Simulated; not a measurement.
# Ni3Au (I4/mmm): equation of state

How stiff is Ni3Au in PBEsol, and what volume does it want? The cell is scaled to several volumes.

All numbers are computed with an electronic-structure code; they aren't measurements. Logs are shortened: lines on timing, memory, paths and dates and some standing lists are left out, and cuts for length are marked.

## Step 1: The structure

The structure is tetragonal, space group I4/mmm (No. 139). The conventional cell has a = 3.674 Å, b = 3.674 Å, c = 7.482 Å, α = 90.00°, β = 90.00°, γ = 90.00°. Au (site symmetry 4/mmm) is surrounded by 12 Ni at 2.60 to 2.62 Å. Ni (site symmetry 4/mmm) is surrounded by 4 Au at 2.60 Å and 8 Ni at 2.62 Å. Ni (site symmetry -4m2) is surrounded by 8 Ni at 2.60 to 2.62 Å and 4 Au at 2.62 Å.

The cell comes from a database or a generator and needn't be the stable form of this composition.

## Step 2: Equation of state, PBEsol, collinear spin, ferromagnetic start

Potentials or basis: all-electron LAPW, scalar-relativistic.

This step only gathers the single runs of the series.

What came out:

```yaml
Equilibrium_volume: 12.07 Å³/atom
Bulk_modulus_at_fixed_shape_and_positions: 210 GPa
Pressure_derivative_of_the_bulk_modulus: 5.1
```

Energy against volume, from the lowest point:
| volume (Å³/atom) | energy (meV/atom) |
| --- | --- |
| 11.865 | 2.30 |
| 12.117 | 0.00 |
| 12.370 | 4.47 |
| 12.622 | 14.90 |
| 12.874 | 30.58 |
| 13.127 | 50.87 |
| 13.379 | 75.20 |

Caveat: the cell was scaled at fixed shape and fractional positions, which overstates the stiffness of a crystal with free parameters, most of all of layers and chains. Spin-orbit coupling is left out, which matters for the levels of Au.

The PBEsol equation of state behind this (4 atoms in its input) took 11 min of wall time on 4 threads of Arm Neoverse V1. The host was shared, so the time is rough. The program was a development build.
